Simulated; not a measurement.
# CdH2SO5 (CdSO4 with H2O): relaxation, part 2 of 2

This session takes CdH2SO5 (CdSO4 with H2O) and sets out to relax the crystal.

DFT PBE+D3(BJ), scalar-relativistic, plane waves, PAW. The steps go on from the part before.

### 3 Full relaxation

input.yaml reads:

```yaml
crystal:
  lattice:
    - [7.7275463572, 0.0, 0.0]
    - [0.0, 7.52993, 0.0]
    - [-4.4744965617, 0.0, 7.2128535448]
  atoms:
    - { symbol: Cd, position: [0.777625, 0.761555, 0.537173] }
    - { symbol: Cd, position: [0.222375, 0.261555, 0.962827] }
    - { symbol: Cd, position: [0.222375, 0.238445, 0.462827] }
    - { symbol: Cd, position: [0.777625, 0.738445, 0.037173] }
    - { symbol: H, position: [0.576599, 0.572556, 0.200863] }
    - { symbol: H, position: [0.423401, 0.072556, 0.299137] }
    - { symbol: H, position: [0.423401, 0.427444, 0.799137] }
    - { symbol: H, position: [0.576599, 0.927444, 0.700863] }
    - { symbol: H, position: [0.79474, 0.48244, 0.303431] }
    - { symbol: H, position: [0.20526, 0.98244, 0.196569] }
    - { symbol: H, position: [0.20526, 0.51756, 0.696569] }
    - { symbol: H, position: [0.79474, 0.01756, 0.803431] }
    - { symbol: S, position: [0.742027, 0.116419, 0.255316] }
    - { symbol: S, position: [0.257973, 0.616419, 0.244684] }
    - { symbol: S, position: [0.257973, 0.883581, 0.744684] }
    - { symbol: S, position: [0.742027, 0.383581, 0.755316] }
    - { symbol: O, position: [0.857202, 0.996982, 0.203591] }
    - { symbol: O, position: [0.142798, 0.496982, 0.296409] }
    - { symbol: O, position: [0.142798, 0.003018, 0.796409] }
    - { symbol: O, position: [0.857202, 0.503018, 0.703591] }
    - { symbol: O, position: [0.887219, 0.259633, 0.377471] }
    - { symbol: O, position: [0.112781, 0.759633, 0.122529] }
    - { symbol: O, position: [0.112781, 0.740367, 0.622529] }
    - { symbol: O, position: [0.887219, 0.240367, 0.877471] }
    - { symbol: O, position: [0.668305, 0.014456, 0.361753] }
    - { symbol: O, position: [0.331695, 0.514456, 0.138247] }
    - { symbol: O, position: [0.331695, 0.985544, 0.638247] }
    - { symbol: O, position: [0.668305, 0.485544, 0.861753] }
    - { symbol: O, position: [0.565597, 0.199177, 0.093228] }
    - { symbol: O, position: [0.434403, 0.699177, 0.406772] }
    - { symbol: O, position: [0.434403, 0.800823, 0.906772] }
    - { symbol: O, position: [0.565597, 0.300823, 0.593228] }
    - { symbol: O, position: [0.72503, 0.600104, 0.261792] }
    - { symbol: O, position: [0.27497, 0.100104, 0.238208] }
    - { symbol: O, position: [0.27497, 0.399896, 0.738208] }
    - { symbol: O, position: [0.72503, 0.899896, 0.761792] }
basis:
  ecutwfc: 420
kpoints:
  mp_grid: { grid: [4, 4, 4] }
hamiltonian:
  xc: pbe
  dispersion: d3bj
scf:
  occupations: { method: gaussian, width: 0.02 }
output:
  forces: true
  stress: true
  eigenvalues: true
  write_density: true
  write_potential: true
  elf: true
  volumetric_format: npy
relax:
  adjacent_minimum: "off"
  f_tol: 0.02
  max_steps: 70
  cell: { stress_tol: 0.1 }
```

Command:

```sh
dft run input.yaml --threads 8 --pin off --max-ram 16384MiB --backend cpu --events-out ev --progress --plain --runs-dir out
```

The program printed:

```text
Warning: RAYON_NUM_THREADS=8 ignored (pool sized by the plan → 8); use --threads N
Engine: dft, x86_64-unknown-linux-gnu
Pseudopotentials: kind: paw
Pseudopotential: Cd, paw, valence charge 20, recommended cutoff 420 eV (normal), Cd.paw
Pseudopotential: H, paw, valence charge 1, recommended cutoff 420 eV (normal), H.paw
Pseudopotential: S, paw, valence charge 6, recommended cutoff 420 eV (normal), S.paw
Pseudopotential: O, paw, valence charge 6, recommended cutoff 420 eV (normal), O.paw
Functional definition: PBE
  parameter kappa = 0.804
  parameter beta = 0.06672455060314922
  exchange = pbe_x(kappa = kappa, mu = beta*pi^2/3)
  correlation = pbe_c(beta = beta)
Crystal: 36 atoms, lattice volume = 419.701 Å³
Basis set: ecut = 420 eV, 8173 PW (Γ), exchange–correlation on 108×108×120 points (8 copies of the dense FFT grid, shifted against one another)
Bands: 152, of which v1, the nominal top of the filled ones, is band 116 counted from 1 (115 counted from 0)
Symmetry: 4 space group operations
Space group: P21/c (ITA 14), of the structure as read, at distance tolerance 7.5e-5 Å
k-points: 30 of 64
Non-local potential: Cd, projectors of the file, l = 0: 3, l = 1: 2, l = 2: 2, l = 3: 1
Non-local potential: H, projectors of the file, l = 0: 2, l = 1: 1
Non-local potential: S, projectors of the file, l = 0: 2, l = 1: 2, l = 2: 2
Non-local potential: O, projectors of the file, l = 0: 2, l = 1: 2, l = 2: 1
PAW form: soft (Blöchl's): semilocal exchange-correlation on the pseudo side does not see the compensation charge
PAW one-centre angular grid: Cd, 590 points (default); XC on 64 Gauss nodes
PAW one-centre angular grid: H, 110 points (default); XC on 64 Gauss nodes
PAW one-centre angular grid: S, 110 points (default); XC on 64 Gauss nodes
PAW one-centre angular grid: O, 110 points (default); XC on 64 Gauss nodes
Initial density: superposition of atomic densities (neutral atoms: chi_scale 0, normalization atom), corrected by the library's trained network
Initial wavefunctions: pseudopotential atomic-orbital guess
Functional: x = pbe(κ = 0.804, μ = 0.2195149727645171), c = pbe(β = 0.06672455060314922)
SCF iter   1: F=—  HF=-48101.808199 eV  |F-HF|=—  |Δ(HF+E_count)|=         —  Δρ=2.53e-3  dr2=3.23e-2  ethr=1.77e-3  ⟨swp⟩=6.0  Hψ=20156  notcnv=0  defer=99
preconditioner: auto → Resta (q_TF=auto, 2.472 Å⁻¹)  ε∞=3.5  [insulator: Δε(μ)=3.469 eV  Ē_g=16.254 eV  σ=0.020 eV  W_gap=1.00  n_scr=106 (ndim 8)  ℏωp=25.6 eV  f_vac=0.168  D(μ)=0.00/eV (n_scr^D=0)  ε∞_Penn≈3.5]
SCF iter   2: F=—  HF=-48101.785886 eV  |F-HF|=—  |Δ(HF+E_count)|=   2.23e-2  Δρ=1.29e-3  dr2=5.15e-3  ethr=1.39e-5  ⟨swp⟩=2.1  Hψ=7889  notcnv=0  defer=960
SCF iter   3: F=—  HF=-48101.796899 eV  |F-HF|=—  |Δ(HF+E_count)|=   1.10e-2  Δρ=5.32e-4  dr2=1.49e-3  ethr=2.22e-6  ⟨swp⟩=2.0  Hψ=6600  notcnv=0  defer=960
SCF iter   4: F=—  HF=-48101.798441 eV  |F-HF|=—  |Δ(HF+E_count)|=   1.54e-3  Δρ=1.53e-4  dr2=9.75e-5  ethr=6.42e-7  ⟨swp⟩=2.0  Hψ=5986  notcnv=0  defer=960
SCF iter   5: F=—  HF=-48101.798524 eV  |F-HF|=—  |Δ(HF+E_count)|=   8.31e-5  Δρ=6.01e-5  dr2=1.48e-5  ethr=4.20e-8  ⟨swp⟩=2.0  Hψ=6600  notcnv=0  defer=960
SCF iter   6: F=—  HF=-48101.798533 eV  |F-HF|=—  |Δ(HF+E_count)|=   9.51e-6  Δρ=3.68e-5  dr2=4.50e-6  ethr=6.36e-9  ⟨swp⟩=2.3  Hψ=6655  notcnv=0  defer=960
SCF iter   7: F=—  HF=-48101.798533 eV  |F-HF|=—  |Δ(HF+E_count)|=   2.98e-8  Δρ=8.18e-6  dr2=2.38e-7  ethr=1.94e-9  ⟨swp⟩=2.0  Hψ=6600  notcnv=0  defer=960
SCF iter   8: F=-48101.798534 eV  HF=-48101.798534 eV  |F-HF|=2.02e-9  |Δ(HF+E_count)|=   2.85e-7  Δρ=4.13e-6  dr2=5.58e-8  ethr=4.31e-11  ⟨swp⟩=16.9  Hψ=35469  notcnv=0
SCF 1 converged in 8 iterations: F = -48101.798534 eV  dr2 = 5.58e-8
relax step   1: F+E_penalty+E_count = -48101.79853367 eV  Δ(F+E_penalty+E_count) = +0.000e0 eV  max|allowed force component| = 4.019e-1 eV/Å  Δτ_max = 0.0000 Å  P = -1.064 GPa  Ω = 419.701 Å³  (8 SCF iters, dr2 threshold 1.00e-7 eV, accepted)
[... from here on, the SCF cycles and remarks between the steps are left out, and one step in 2 is shown ...]
relax step   2: F+E_penalty+E_count = -48101.99181455 eV  Δ(F+E_penalty+E_count) = -1.933e-1 eV  max|allowed force component| = 2.155e-1 eV/Å  Δτ_max = 0.0494 Å  P = +0.793 GPa  Ω = 402.576 Å³  energy of the carried Pulay correction = +7.210e-2 eV  (7 SCF iters, dr2 threshold 3.60e-6 eV, accepted)
relax step   4: F+E_penalty+E_count = -48102.03442171 eV  Δ(F+E_penalty+E_count) = -2.191e-2 eV  max|allowed force component| = 1.156e-1 eV/Å  Δτ_max = 0.0429 Å  P = -0.170 GPa  Ω = 400.976 Å³  energy of the carried Pulay correction = +7.899e-2 eV  (7 SCF iters, dr2 threshold 1.09e-6 eV, accepted)
relax step   6: F+E_penalty+E_count = -48102.04607142 eV  Δ(F+E_penalty+E_count) = -5.834e-3 eV  max|allowed force component| = 3.087e-2 eV/Å  Δτ_max = 0.0199 Å  P = -0.002 GPa  Ω = 399.382 Å³  energy of the carried Pulay correction = +8.588e-2 eV  (7 SCF iters, dr2 threshold 5.54e-7 eV, accepted)
relax step   8: F+E_penalty+E_count = -48102.04614839 eV  Δ(F+E_penalty+E_count) = -7.697e-5 eV  max|allowed force component| = 2.134e-2 eV/Å  Δτ_max = 0.0033 Å  P = -0.007 GPa  Ω = 399.439 Å³  energy of the carried Pulay correction = +8.563e-2 eV  (9 SCF iters, accepted)
relax step  10: F+E_penalty+E_count = -48101.98078937 eV  Δ(F+E_penalty+E_count) = +6.536e-2 eV  max|allowed force component| = 1.032e-2 eV/Å  Δτ_max = 0.0000 Å  P = -0.268 GPa  Ω = 399.457 Å³  stress off target by 3.69e-1 GPa  SCF on the basis re-selected at this cell (its energy is not comparable with the rows above)  (6 SCF iters)
relax step  12: F+E_penalty+E_count = -48101.99668161 eV  Δ(F+E_penalty+E_count) = +3.007e-3 eV  max|allowed force component| = 9.583e-3 eV/Å  Δτ_max = 0.0055 Å  P = +0.027 GPa  Ω = 396.563 Å³  energy of the carried Pulay correction = +1.272e-2 eV  (6 SCF iters, dr2 threshold 2.12e-7 eV, accepted)
relax step  13: F+E_penalty+E_count = -48101.98469521 eV  Δ(F+E_penalty+E_count) = +1.199e-2 eV  max|allowed force component| = 9.480e-3 eV/Å  Δτ_max = 0.0000 Å  P = -0.002 GPa  Ω = 396.563 Å³  stress off target by 5.68e-2 GPa  SCF on the basis re-selected at this cell (its energy is not comparable with the rows above)  (6 SCF iters)
[... 1 line left out ...]
SCF converged after 6 iterations
Free energy (F): -48101.984695 eV
Harris-Foulkes:  -48101.984695 eV  (|F-HF|=1.16e-10)
Internal energy: -48101.984695 eV  (E = F + TS)
E sigma→0 (E₀):  -48101.984695 eV
Fermi energy:    6.115629 eV
--- Per-component energies (eV) ---
  E_band       = -2711.126846
  E_kinetic    = 6126.597314
  E_local      = -24966.764565  (includes V_loc(G=0)·N_el)
  E_nonlocal   = 1225.956662
  E_hartree    = 10523.208246
  E_xc         = -2640.332376
  E_vxc        = -3209.841819  (∫ρ·V_xc dr)
  E_paw        = -21923.082876  (= ΣΔE_a)
  E_vpaw       = -2933.532721  (= ΣTr[D̂ρ^β])
  E_aug_tail   = 0.040293  (compensation charges beyond the density's cutoff)
  E_ewald      = -16443.152865
  E_disp       = -4.454530  (pairwise vdW)
  E_smearing   = -0.000000  (= −TS)
  E_closure    = 0.000000  (closes the sum)
  Σ components = -48101.984695   (vs F -48101.984695, Δ=0.00e0)
--- Forces (eV/Å), atoms counted from 1 ---
  atom   1  Cd    -0.00173206    -0.00126336     0.00616283
  atom   2  Cd     0.00173206    -0.00126336    -0.00616283
  atom   3  Cd     0.00173206     0.00126336    -0.00616283
  atom   4  Cd    -0.00173206     0.00126336     0.00616283
  atom   5  H     -0.00853345     0.00111906    -0.00229557
  atom   6  H      0.00853345     0.00111906     0.00229557
  atom   7  H      0.00853345    -0.00111906     0.00229557
  atom   8  H     -0.00853345    -0.00111906    -0.00229557
  atom   9  H      0.00449761    -0.00813772     0.00312370
  atom  10  H     -0.00449761    -0.00813772    -0.00312370
  atom  11  H     -0.00449761     0.00813772    -0.00312370
  atom  12  H      0.00449761     0.00813772     0.00312370
  atom  13  S      0.00947970    -0.00624721     0.00831614
  atom  14  S     -0.00947970    -0.00624721    -0.00831614
  atom  15  S     -0.00947970     0.00624721    -0.00831614
  atom  16  S      0.00947970     0.00624721     0.00831614
  atom  17  O      0.00291015    -0.00075421    -0.00239980
  atom  18  O     -0.00291015    -0.00075421     0.00239980
  atom  19  O     -0.00291015     0.00075421     0.00239980
  atom  20  O      0.00291015     0.00075421    -0.00239980
  atom  21  O     -0.00018402     0.00220660     0.00034725
  atom  22  O      0.00018402     0.00220660    -0.00034725
  atom  23  O      0.00018402    -0.00220660    -0.00034725
  atom  24  O     -0.00018402    -0.00220660     0.00034725
  atom  25  O     -0.00659479     0.00504267    -0.00726185
  atom  26  O      0.00659479     0.00504267     0.00726185
  atom  27  O      0.00659479    -0.00504267     0.00726185
  atom  28  O     -0.00659479    -0.00504267    -0.00726185
  atom  29  O     -0.00392235     0.00321089    -0.00490282
  atom  30  O      0.00392235     0.00321089     0.00490282
  atom  31  O      0.00392235    -0.00321089     0.00490282
  atom  32  O     -0.00392235    -0.00321089    -0.00490282
  atom  33  O      0.00341643     0.00808402     0.00057561
  atom  34  O     -0.00341643     0.00808402    -0.00057561
  atom  35  O     -0.00341643    -0.00808402    -0.00057561
  atom  36  O      0.00341643    -0.00808402     0.00057561
  max |Σ_I F_I| component: 1.63e-18 eV/Å
--- Stress (GPa, compression-positive) ---
        0.035572       0.000000       0.019948
        0.000000       0.010971       0.000000
        0.019949       0.000000      -0.052482
  P = ⅓ Tr σ = -0.0020 GPa (-0.020 kbar)
--- Band table (eV; the first three rows and the last of 30) ---
[... 4 lines left out ...]
--- Relaxed structure (11 steps of the walk, 10 accepted, 2 SCFs on fresh bases) ---
  F+E_penalty+E_count = -48101.98469521 eV   max|allowed force component| = 9.480e-3 eV/Å   (the final SCF, on the basis selected at the relaxed cell)
  cell:  # Å, volume = 396.5633 Å³
    - [7.673173239689309, -6.6023657538335664e-18, 0.05946882389745714]
    - [-6.4335236131508446e-18, 7.439733854499574, 4.080886019906577e-17]
    - [-4.3875048810900195, 4.291342830979018e-17, 6.912721837695669]
  atoms:
    - { symbol: Cd, position: [0.783938712819901, 0.7620008737405848, 0.5446158681740152] }
    - { symbol: Cd, position: [0.2160612871800987, 0.26200087374058484, 0.9553841318259846] }
    - { symbol: Cd, position: [0.21606128718009893, 0.23799912625941505, 0.4553841318259847] }
    - { symbol: Cd, position: [0.7839387128199011, 0.7379991262594149, 0.04461586817401529] }
    - { symbol: H, position: [0.5727246812658249, 0.5691237897911958, 0.20164019263334998] }
    - { symbol: H, position: [0.427275318734175, 0.06912378979119597, 0.2983598073666499] }
    - { symbol: H, position: [0.4272753187341749, 0.43087621020880396, 0.7983598073666498] }
    - { symbol: H, position: [0.5727246812658249, 0.930876210208804, 0.70164019263335] }
    - { symbol: H, position: [0.7920424587864985, 0.4773080109876648, 0.3096161521418467] }
    - { symbol: H, position: [0.2079575412135013, 0.9773080109876647, 0.19038384785815304] }
    - { symbol: H, position: [0.20795754121350124, 0.5226919890123352, 0.690383847858153] }
    - { symbol: H, position: [0.7920424587864986, 0.022691989012335163, 0.8096161521418468] }
    - { symbol: S, position: [0.742979800688427, 0.11886430945931241, 0.2569699882654374] }
    - { symbol: S, position: [0.2570201993115732, 0.6188643094593123, 0.24303001173456257] }
    - { symbol: S, position: [0.25702019931157316, 0.8811356905406875, 0.7430300117345625] }
    - { symbol: S, position: [0.7429798006884267, 0.3811356905406874, 0.7569699882654373] }
    - { symbol: O, position: [0.870749729981058, 0.9977035433669518, 0.21644039697706374] }
    - { symbol: O, position: [0.12925027001894174, 0.49770354336695166, 0.28355960302293626] }
    - { symbol: O, position: [0.12925027001894163, 0.0022964566330481886, 0.783559603022936] }
    - { symbol: O, position: [0.8707497299810583, 0.5022964566330481, 0.7164403969770636] }
    - { symbol: O, position: [0.8842018138427505, 0.26694912162221457, 0.38433212670592215] }
    - { symbol: O, position: [0.11579818615724946, 0.7669491216222144, 0.11566787329407785] }
    - { symbol: O, position: [0.11579818615724949, 0.7330508783777854, 0.6156678732940779] }
    - { symbol: O, position: [0.8842018138427503, 0.2330508783777854, 0.8843321267059219] }
    - { symbol: O, position: [0.6648274603499116, 0.016034860937932688, 0.3644505375586051] }
    - { symbol: O, position: [0.3351725396500883, 0.5160348609379326, 0.13554946244139482] }
    - { symbol: O, position: [0.33517253965008836, 0.9839651390620673, 0.6355494624413948] }
    - { symbol: O, position: [0.6648274603499116, 0.48396513906206723, 0.864450537558605] }
    - { symbol: O, position: [0.5671881110783413, 0.19695274960067158, 0.08108437546144609] }
    - { symbol: O, position: [0.43281188892165845, 0.6969527496006717, 0.4189156245385539] }
    - { symbol: O, position: [0.43281188892165834, 0.803047250399328, 0.9189156245385538] }
    - { symbol: O, position: [0.5671881110783416, 0.3030472503993284, 0.5810843754614461] }
    - { symbol: O, position: [0.7230979767800222, 0.5973099320364365, 0.26604817331465325] }
    - { symbol: O, position: [0.2769020232199778, 0.09730993203643669, 0.23395182668534673] }
    - { symbol: O, position: [0.2769020232199778, 0.4026900679635632, 0.7339518266853466] }
    - { symbol: O, position: [0.723097976780022, 0.9026900679635633, 0.7660481733146532] }
```

Run time: 2.1 min. Hardware: 8 threads of AMD EPYC 9R45 (Zen 5), shared host; peak memory 3.5 GiB.

The steps of the relaxation:

```
step  energy from step 1 (eV/cell)  largest force component (eV/Å)  pressure (GPa)  volume (Å³)
   1                        0.0000                          0.4019           -1.06       419.70
   2                       -0.1933                          0.2155            0.79       402.58
   3                       -0.2140                          0.1062            0.42       402.36
   4                       -0.2359                          0.1156           -0.17       400.98
   5                       -0.2417                          0.0941           -0.08       400.31
   6                       -0.2475                          0.0309            0.00       399.38
   7                       -0.2463                          0.0542           -0.01       399.59
   8                       -0.2476                          0.0213           -0.01       399.44
   9                       -0.2476                          0.0091            0.01       399.46
  10                       -0.1823                          0.0103           -0.27       399.46
  11                       -0.2012                          0.0254            0.24       395.50
  12                       -0.1981                          0.0096            0.03       396.56
  13                       -0.1862                          0.0095            0.00       396.56
```

Step 1 is the start. Steps 10, 13 each repeat the geometry before them on a plane-wave basis chosen anew, so the energy can jump there without any move. Step 7 was tried and not accepted.

|  | before | after | change |
| --- | --- | --- | --- |
| a (Å) | 7.728 | 7.673 | -0.7 % |
| b (Å) | 7.530 | 7.440 | -1.2 % |
| c (Å) | 8.488 | 8.188 | -3.5 % |
| β (°) | 121.81 | 121.96 | +0.1 % |
| volume (Å³/atom) | 11.66 | 11.02 | -5.5 % |
| shortest distance (Å) | 1.000 | 1.002 | +0.3 % |
| space group (0.01 Å) | P2_1/c | P2_1/c | same |

The run keeps the 4 symmetry operations of the start, so it could not have lowered the symmetry.

Density in a lattice plane of the grid's cell (edges 7.67 and 8.19 Å, at 0.016 of the third edge), which holds H and O.

Ten even steps from '0' (0.01 e/Å³) to '9' (6.74 e/Å³):
```
0000000000000000000000
0000000000000000000000
0013420000000000001000
0169620000000000121000
0387310000000000110000
0221001242100000000000
0000003783000000000000
0000014741000000000000
0000012100000000000000
0000000000000000000000
0000000000000002210000
0000000000000158610000
0000000000000498310000
0000001110001353111222
0000013210000111113783
0000132100000000126961
0000110000000000024310
0000000000000000000000
0000000000000000000000
0000000000000000000000
```
Columns run along the first of these edges and rows up along the second, over one cell in 22 and 20 even steps from the bottom left corner. Atoms in the plane (fractional): H at (0.79, 0.81), O at (0.87, 0.22), O at (0.13, 0.78), O at (0.66, 0.36).

ELF in the same plane.

Values, 12 rows by 12 columns:
```
0.01 0.18 0.63 0.57 0.09 0.04 0.02 0.01 0.01 0.09 0.21 0.06
0.15 0.82 0.74 0.67 0.21 0.11 0.06 0.02 0.21 0.78 0.88 0.06
0.76 0.74 0.71 0.39 0.52 0.74 0.35 0.23 0.50 0.84 0.36 0.02
0.75 0.73 0.28 0.55 0.66 0.85 0.20 0.33 0.35 0.23 0.02 0.10
0.12 0.07 0.28 0.83 0.80 0.57 0.03 0.04 0.02 0.03 0.03 0.02
0.01 0.02 0.30 0.57 0.31 0.02 0.00 0.03 0.43 0.70 0.38 0.02
0.10 0.02 0.04 0.03 0.05 0.10 0.05 0.64 0.80 0.81 0.31 0.09
0.71 0.08 0.04 0.40 0.56 0.67 0.24 0.85 0.46 0.66 0.40 0.68
0.79 0.02 0.45 0.84 0.67 0.52 0.32 0.69 0.63 0.53 0.71 0.73
0.20 0.08 0.85 0.80 0.38 0.03 0.05 0.15 0.34 0.67 0.72 0.85
0.00 0.08 0.31 0.18 0.03 0.01 0.07 0.14 0.09 0.53 0.68 0.22
0.00 0.01 0.02 0.04 0.02 0.02 0.03 0.03 0.02 0.04 0.01 0.01
```
Columns run along the first of these edges and rows up along the second, over one cell in 12 and 12 even steps from the bottom left corner. Atoms in the plane (fractional): H at (0.79, 0.81), O at (0.87, 0.22), O at (0.13, 0.78), O at (0.66, 0.36).

Both are smooth fields of the valence electrons: close to the nuclei they are not physical.

Maxima of ELF outside the ion cores: 0.97 at H; 0.89 beside O, off the lines to its neighbours, 0.6 Å from O; 0.87 on the O–H line, 0.6 Å from O.

### 4 Results

What follows sums up all 2 parts. Changes of volume or cell count from the first structure of part 1.

```
            quantity                                                                       value
        relaxed cell  a = 7.673 Å, b = 7.440 Å, c = 8.188 Å, α = 90.00°, β = 121.96°, γ = 90.00°
space group (0.01 Å)                                                             P2_1/c (No. 14)
              volume                                                               11.02 Å³/atom
```

The cell shrank by 5.5 % in volume on relaxing. The shape changed too: the edges of the input's cell moved by -0.7, -1.2, -3.5 %.
